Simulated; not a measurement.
**InSb: field gradients as cell or settings change**

More tests of how the quadrupolar parameters of InSb respond to changes of cell, atoms or settings. The cell is a structure deposited in the COD. Planned: ions relaxed at fixed cell; a check of width with method; functional r2SCAN at the relaxed positions; a check of ecutwfc with method with width.

Method: DFT, PBE, plane-wave PAW, default files, scalar-relativistic, frozen cores, as far as a step names no other.

## 1. Starting point

The structure is cubic, space group F-43m (No. 216). Conventional cell: a = 6.478 Å, b = 6.478 Å, c = 6.478 Å, α = 90.00°, β = 90.00°, γ = 90.00°. In (site symmetry -43m) has 4 Sb at 2.81 Å as nearest neighbours. Sb (site symmetry -43m) has 4 In at 2.81 Å as nearest neighbours.

Coordinates:

```
In Sb
1.0
     0.00000    3.23910    3.23910
     3.23910    0.00000    3.23910
     3.23910    3.23910    0.00000
In Sb
1 1
Cartesian
  0.0000 0.0000 0.0000
  4.8586 4.8586 4.8586
```

The earlier run gave: no gap over 0.1 eV on the mesh, largest force 0.000 eV/Å, pressure 3.1 GPa.

The printed gradients, by site:

```tsv
site	atoms	first shell	V_zz (10²¹ V/m²)	η	C_Q (MHz)
In	1	4 Sb at 2.81 Å	0.00	–	0 (¹¹⁵In)
Sb	2	4 In at 2.81 Å	0.00	–	0 (¹²¹Sb)
```

V_zz is the principal component of the electric field gradient with the largest magnitude, η = (V_xx − V_yy)/V_zz and C_Q = eQV_zz/h. Nuclear quadrupole moments: year-2017 set (Pyykkö).

## 2. Ions relaxed at fixed cell

Input file input.yaml:

```yaml
crystal:
  lattice:
    - [0.0, 3.2391, 3.2391]
    - [3.2391, 0.0, 3.2391]
    - [3.2391, 3.2391, 0.0]
  atoms:
    - { symbol: In, position: [0.0, 0.0, 0.0] }
    - { symbol: Sb, position: [0.75, 0.75, 0.75] }
kpoints:
  mp_grid: { grid: [12, 12, 12] }
scf:
  occupations: { method: fermi_dirac, width: 0.05 }
hamiltonian:
  xc: pbe
  pseudopotentials: { kind: paw, frozen_core: stored }
output:
  forces: true
  stress: true
  populations: true
  efg: { quadrupole_moments_barn: { In: 0.772, Sb: -0.543 } }
relax:
  f_tol: 0.02
  max_steps: 60
```

On the command line:

```sh
$ dft run input.yaml --threads 1 --pin off --max-ram 3072MiB --backend cpu --events-out ev --progress --plain --runs-dir out
```

What it wrote, shortened:

```text
Warning: output.stress: scf.convergence.dr2_threshold = 1e-7 eV (the SCF's general default) is looser than the 2e-10 eV advised for a printed stress (1e-10 eV for each atom of the cell: 2). What an SCF threshold leaves in a stress goes as its square root, and in the free energy as the [...]
Warning: RAYON_NUM_THREADS=1 ignored (pool sized by the plan → 1); use --threads N
In, Sb: output.efg is read without spin–orbit coupling, which moves field gradients at and beside such atoms by some per cent and up to a factor of two; PAW files take it under magnetization.noncollinear and magnetization.spin_orbit
[...]
Pseudopotentials: kind: paw
Pseudopotential: In, paw, valence charge 13, recommended cutoff 420 eV (normal), In.paw
Pseudopotential: Sb, paw, valence charge 15, recommended cutoff 420 eV (normal), Sb.paw
Functional definition: PBE
[...]
Crystal: 2 atoms, lattice volume = 67.968 Å³
Basis set: ecut = 420 eV, 1363 PW (Γ), exchange–correlation on 64×64×64 points (8 copies of the dense FFT grid, shifted against one another)
Bands: 18, of which v1, the nominal top of the filled ones, is band 14 counted from 1 (13 counted from 0)
Symmetry: 24 space group operations
Space group: F-43m (ITA 216), of the structure as read, at distance tolerance 4.1e-5 Å
k-points: 72 of 1728 (time reversal used)
[...]
SCF iter   1: F=—  HF=-12082.544770 eV  |F-HF|=—  |Δ(HF+E_count)|=         —  Δρ=1.88e-3  dr2=5.82e-3  ethr=1.77e-3  ⟨swp⟩=6.1  Hψ=6885  notcnv=0
[...]
NSCF: frozen V_eff on 72 k-points
[...]
SCF converged after 6 iterations
Free energy (F): -12082.541834 eV
[...]
E sigma→0 (E₀):  -12082.541713 eV
Entropy (-TS):   -0.000241 eV (-0.120 meV/atom)
Fermi energy:    7.480412 eV
[...]
--- Forces (eV/Å), atoms counted from 1 ---
  atom   1  In    -0.00000000     0.00000000     0.00000000
  atom   2  Sb     0.00000000    -0.00000000     0.00000000
[...]
--- Stress (GPa, compression-positive) ---
        3.141579       0.000000      -0.000000
       -0.000000       3.141579       0.000000
       -0.000000       0.000000       3.141579
  P = ⅓ Tr σ = 3.1416 GPa (31.416 kbar)
--- PAW observables at the nuclei: V_zz in 10²¹ V/m², potentials from the cell's mean, atoms counted from 1 ---
  atom   1  In V_zz =    +0.000000   η = 0.0000   by run symmetry: forbidden   C_q = +0.0000 MHz
            electrostatic potential = -7936.703561 V   contact ρ = none
  atom   2  Sb V_zz =    -0.000000   η = 0.0000   by run symmetry: forbidden   C_q = +0.0000 MHz
            electrostatic potential = -8407.676238 V   contact ρ = none
--- Band table (eV; the first three rows and the last of 72) ---
  k-point 0: bands = ["-21.1819", "-21.1819", "-21.1819", "-21.1653", "-21.1653", "-7.2072", "-7.2072", "-7.2072", "-7.1223", "-7.1223", "-3.3324", "7.1990", "7.3895", "7.3895", "7.3895", "10.3623", "10.3623", "10.3623"]
[...]
--- Relaxed structure (1 steps of the walk, 1 accepted, 0 SCFs on fresh bases) ---
  F+E_penalty+E_count = -12082.54183391 eV   max|allowed force component| = 1.850e-16 eV/Å
  atoms:
    - { symbol: In, position: [0.0, 0.0, 0.0] }
    - { symbol: Sb, position: [0.75, 0.75, 0.75] }
--- Löwdin populations: 2 sites ---
  site symbol       q [e]
     0     In     13.0387
     1     Sb     14.9211
  spilling = 0.001438 (of n_electrons = 28.000000)
```

Run time: 34 s. Hardware: 1 thread of Intel Xeon at 2.50GHz (Skylake/Cascade Lake), shared host; peak memory 0.45 GiB.

No atom moved: the forces were under the tolerance from the start.

The run ends with no gap over 0.1 eV on the mesh, largest force 0.000 eV/Å, pressure 3.1 GPa.

Against step 1 (V_zz in 10²¹ V/m²):

```csv
site,atoms,"V_zz, step 1","V_zz, step 2","η, step 1","η, step 2"
In,1,0.00,0.00,–,–
Sb,2,0.00,0.00,–,–
```

Site by site (atoms counted from 1):

| site | atoms | first shell | V_zz (10²¹ V/m²) | η | C_Q (MHz) |
| --- | --- | --- | --- | --- | --- |
| In | 1 | 4 Sb at 2.81 Å | 0.00 | – | 0 (¹¹⁵In) |
| Sb | 2 | 4 In at 2.81 Å | 0.00 | – | 0 (¹²¹Sb) |

## 3. A check on settings: scf.occupations.width removed, scf.occupations.method = tetrahedron_uncorrected

input.yaml: that of step 2 with these lines changed.

```diff
@@ -11,3 +11,3 @@
 scf:
-  occupations: { method: fermi_dirac, width: 0.05 }
+  occupations: { method: tetrahedron_uncorrected }
 hamiltonian:
@@ -20,4 +20 @@
   efg: { quadrupole_moments_barn: { In: 0.772, Sb: -0.543 } }
-relax:
-  f_tol: 0.02
-  max_steps: 60
```

On the command line:

```sh
$ dft run input.yaml --threads 1 --pin off --max-ram 3072MiB --backend cpu --events-out ev --progress --plain --runs-dir out
```

What it wrote, shortened:

```text
Warning: RAYON_NUM_THREADS=1 ignored (pool sized by the plan → 1); use --threads N
In, Sb: output.efg is read without spin–orbit coupling, which moves field gradients at and beside such atoms by some per cent and up to a factor of two; PAW files take it under magnetization.noncollinear and magnetization.spin_orbit
[...]
Pseudopotentials: kind: paw
Pseudopotential: In, paw, valence charge 13, recommended cutoff 420 eV (normal), In.paw
Pseudopotential: Sb, paw, valence charge 15, recommended cutoff 420 eV (normal), Sb.paw
Functional definition: PBE
[...]
Crystal: 2 atoms, lattice volume = 67.968 Å³
Basis set: ecut = 420 eV, 1363 PW (Γ), exchange–correlation on 64×64×64 points (8 copies of the dense FFT grid, shifted against one another)
Bands: 18, of which v1, the nominal top of the filled ones, is band 14 counted from 1 (13 counted from 0)
Symmetry: 24 space group operations
[...]
--- Stress (GPa, compression-positive) ---
        3.141522       0.000000       0.000000
       -0.000000       3.141522       0.000000
       -0.000000       0.000000       3.141522
  P = ⅓ Tr σ = 3.1415 GPa (31.415 kbar)
--- PAW observables at the nuclei: V_zz in 10²¹ V/m², potentials from the cell's mean, atoms counted from 1 ---
  atom   1  In V_zz =    +0.000000   η = 0.0000   by run symmetry: forbidden   C_q = +0.0000 MHz
            electrostatic potential = -7936.703616 V   contact ρ = none
  atom   2  Sb V_zz =    -0.000000   η = 0.0000   by run symmetry: forbidden   C_q = +0.0000 MHz
            electrostatic potential = -8407.676001 V   contact ρ = none
--- Band table (eV; the first three rows and the last of 72) ---
  k-point 0: bands = ["-21.1820", "-21.1820", "-21.1820", "-21.1653", "-21.1653", "-7.2073", "-7.2073", "-7.2073", "-7.1224", "-7.1224", "-3.3324", "7.1989", "7.3894", "7.3894", "7.3894", "10.3622", "10.3622", "10.3622"]
[...]
--- Löwdin populations: 2 sites ---
  site symbol       q [e]
     0     In     13.0387
     1     Sb     14.9210
  spilling = 0.001438 (of n_electrons = 28.000000)
```

It took 29 s on 1 thread of Intel Xeon at 2.50GHz (Skylake/Cascade Lake), shared host; peak memory 0.42 GiB.

State: no gap over 0.1 eV on the mesh, largest force 0.000 eV/Å, pressure 3.1 GPa.

What changed since step 1 (V_zz in 10²¹ V/m²):

```csv
site,atoms,"V_zz, PBE, rigid cores","V_zz, new settings","η, PBE, rigid cores","η, new settings"
In,1,0.00,0.00,–,–
Sb,2,0.00,0.00,–,–
```

No site has a gradient above 0.15 × 10²¹ V/m² in either run. The free energy stayed within 0.1 meV/atom.

## 4. Functional r2SCAN at the relaxed positions

input.yaml: that of step 3 with these lines changed.

```diff
@@ -11,5 +11,5 @@
 scf:
-  occupations: { method: tetrahedron_uncorrected }
+  occupations: { method: fermi_dirac, width: 0.05 }
 hamiltonian:
-  xc: pbe
+  xc: r2scan
   pseudopotentials: { kind: paw, frozen_core: stored }
```

On the command line:

```sh
$ dft run input.yaml --threads 1 --pin off --max-ram 3072MiB --backend cpu --events-out ev --progress --plain --runs-dir out
```

What it wrote, shortened:

```text
Warning: RAYON_NUM_THREADS=1 ignored (pool sized by the plan → 1); use --threads N
In, Sb: output.efg is read without spin–orbit coupling, which moves field gradients at and beside such atoms by some per cent and up to a factor of two; PAW files take it under magnetization.noncollinear and magnetization.spin_orbit
[...]
Pseudopotentials: kind: paw
Pseudopotential: In, paw, valence charge 13, recommended cutoff 500 eV (meta_gga), In.paw
Pseudopotential: Sb, paw, valence charge 15, recommended cutoff 500 eV (meta_gga), Sb.paw
Functional definition: r2SCAN
[...]
Crystal: 2 atoms, lattice volume = 67.968 Å³
Basis set: ecut = 500 eV, 1759 PW (Γ), exchange–correlation on 144×144×144 points (64 copies of the dense FFT grid, shifted against one another)
Bands: 18, of which v1, the nominal top of the filled ones, is band 14 counted from 1 (13 counted from 0)
Symmetry: 24 space group operations
[...]
--- Stress (GPa, compression-positive) ---
        1.703421       0.000000       0.000000
       -0.000000       1.703421       0.000000
       -0.000000       0.000000       1.703421
  P = ⅓ Tr σ = 1.7034 GPa (17.034 kbar)
--- PAW observables at the nuclei: V_zz in 10²¹ V/m², potentials from the cell's mean, atoms counted from 1 ---
  atom   1  In V_zz =    -0.000000   η = 0.0000   by run symmetry: forbidden   C_q = -0.0000 MHz
            electrostatic potential = -7936.954188 V   contact ρ = none
  atom   2  Sb V_zz =    -0.000000   η = 0.0000   by run symmetry: forbidden   C_q = +0.0000 MHz
            electrostatic potential = -8407.772658 V   contact ρ = none
--- Band table (eV; the first three rows and the last of 72) ---
  k-point 0: bands = ["-22.0460", "-22.0460", "-22.0460", "-22.0246", "-22.0246", "-7.8920", "-7.8920", "-7.8920", "-7.7967", "-7.7967", "-3.9194", "7.2027", "7.2027", "7.2027", "7.4390", "10.4315", "10.4315", "10.4315"]
[...]
--- Löwdin populations: 2 sites ---
  site symbol       q [e]
     0     In     12.9977
     1     Sb     14.9589
  spilling = 0.001548 (of n_electrons = 28.000000)
```

Wall time 69 s (1 thread of Intel Xeon at 2.50GHz (Skylake/Cascade Lake), shared host); peak memory 0.62 GiB.

At the end: gap on the mesh 0.24 eV, largest force 0.000 eV/Å, pressure 1.7 GPa.

Beside the values of step 2 (V_zz in 10²¹ V/m²):

```csv
site,atoms,"V_zz, PBE, rigid cores","V_zz, r2SCAN, rigid cores","η, PBE, rigid cores","η, r2SCAN, rigid cores"
In,1,0.00,0.00,–,–
Sb,2,0.00,0.00,–,–
```

## 5. Trying other settings (basis.ecutwfc = 18.4 Ry, scf.occupations.method = cold, scf.occupations.width = 0.025)

input.yaml: that of step 4 with these lines changed.

```diff
@@ -11,5 +11,5 @@
 scf:
-  occupations: { method: fermi_dirac, width: 0.05 }
+  occupations: { method: cold, width: 0.025 }
 hamiltonian:
-  xc: r2scan
+  xc: pbe
   pseudopotentials: { kind: paw, frozen_core: stored }
@@ -20 +20,3 @@
   efg: { quadrupole_moments_barn: { In: 0.772, Sb: -0.543 } }
+basis:
+  ecutwfc: "18.4 Ry"
```

On the command line:

```sh
$ dft run input.yaml --threads 1 --pin off --max-ram 3072MiB --backend cpu --events-out ev --progress --plain --runs-dir out
```

What it wrote, shortened:

```text
Warning: basis.ecutwfc = 250.34475346308957 eV is below the records' recommended 420 eV, and the density's cutoff is lower with it unless basis.ecutrho_ratio is high enough to keep the records' density cutoff: compare with a run at a higher cutoff
Warning: RAYON_NUM_THREADS=1 ignored (pool sized by the plan → 1); use --threads N
In, Sb: output.efg is read without spin–orbit coupling, which moves field gradients at and beside such atoms by some per cent and up to a factor of two; PAW files take it under magnetization.noncollinear and magnetization.spin_orbit
[...]
Pseudopotentials: kind: paw
Pseudopotential: In, paw, valence charge 13, recommended cutoff 420 eV (normal), In.paw
Pseudopotential: Sb, paw, valence charge 15, recommended cutoff 420 eV (normal), Sb.paw
Functional definition: PBE
[...]
Crystal: 2 atoms, lattice volume = 67.968 Å³
Basis set: ecut = 250.34475346308957 eV, 609 PW (Γ), exchange–correlation on 48×48×48 points (8 copies of the dense FFT grid, shifted against one another)
[...]
  atom   1  In    -0.00000000     0.00000000     0.00000000
  atom   2  Sb     0.00000000    -0.00000000    -0.00000000
[...]
--- Stress (GPa, compression-positive) ---
        3.560937      -0.000000       0.000000
        0.000000       3.560937       0.000000
        0.000000       0.000000       3.560937
  P = ⅓ Tr σ = 3.5609 GPa (35.609 kbar)
--- PAW observables at the nuclei: V_zz in 10²¹ V/m², potentials from the cell's mean, atoms counted from 1 ---
  atom   1  In V_zz =    -0.000000   η = 0.0000   by run symmetry: forbidden   C_q = -0.0000 MHz
            electrostatic potential = -7935.063244 V   contact ρ = none
  atom   2  Sb V_zz =    +0.000000   η = 0.0000   by run symmetry: forbidden   C_q = -0.0000 MHz
            electrostatic potential = -8406.197012 V   contact ρ = none
--- Band table (eV; the first three rows and the last of 72) ---
  k-point 0: bands = ["-21.4991", "-21.4991", "-21.4991", "-21.4874", "-21.4874", "-7.4214", "-7.4214", "-7.4214", "-7.3384", "-7.3384", "-3.3533", "7.1597", "7.4163", "7.4163", "7.4163", "10.4107", "10.4107", "10.4107"]
[...]
--- Löwdin populations: 2 sites ---
  site symbol       q [e]
     0     In     13.0351
     1     Sb     14.9192
  spilling = 0.001633 (of n_electrons = 28.000000)
```

Run time: 13 s. Hardware: 1 thread of Intel Xeon at 2.50GHz (Skylake/Cascade Lake), shared host; peak memory 0.37 GiB.

At the end: no gap over 0.1 eV on the mesh, largest force 0.000 eV/Å, pressure 3.6 GPa.

Against step 1 (V_zz in 10²¹ V/m²):

```csv
site,atoms,"V_zz, PBE, rigid cores","V_zz, new settings","η, PBE, rigid cores","η, new settings"
In,1,0.00,0.00,–,–
Sb,2,0.00,0.00,–,–
```

No site has a gradient above 0.15 × 10²¹ V/m² in either run. The free energy moved by +1065.7 meV/atom. These settings are under the usual standard, and the error shows.

## 6. Results

| quantity | value |
| --- | --- |
| state (step 1) | no gap over 0.1 eV on the mesh, largest force 0.000 eV/Å, pressure 3.1 GPa |
| V_zz by site, step 1 (10²¹ V/m²) | all zero by symmetry |
| step 3 (scf.occupations.width removed, scf.occupations.method = tetrahedron_uncorrected) against step 1 | no sizeable gradients |
| step 5 (basis.ecutwfc = 18.4 Ry, scf.occupations.method = cold, scf.occupations.width = 0.025) against step 1 | no sizeable gradients; coarse settings |

All gradients vanish by symmetry in step 1.
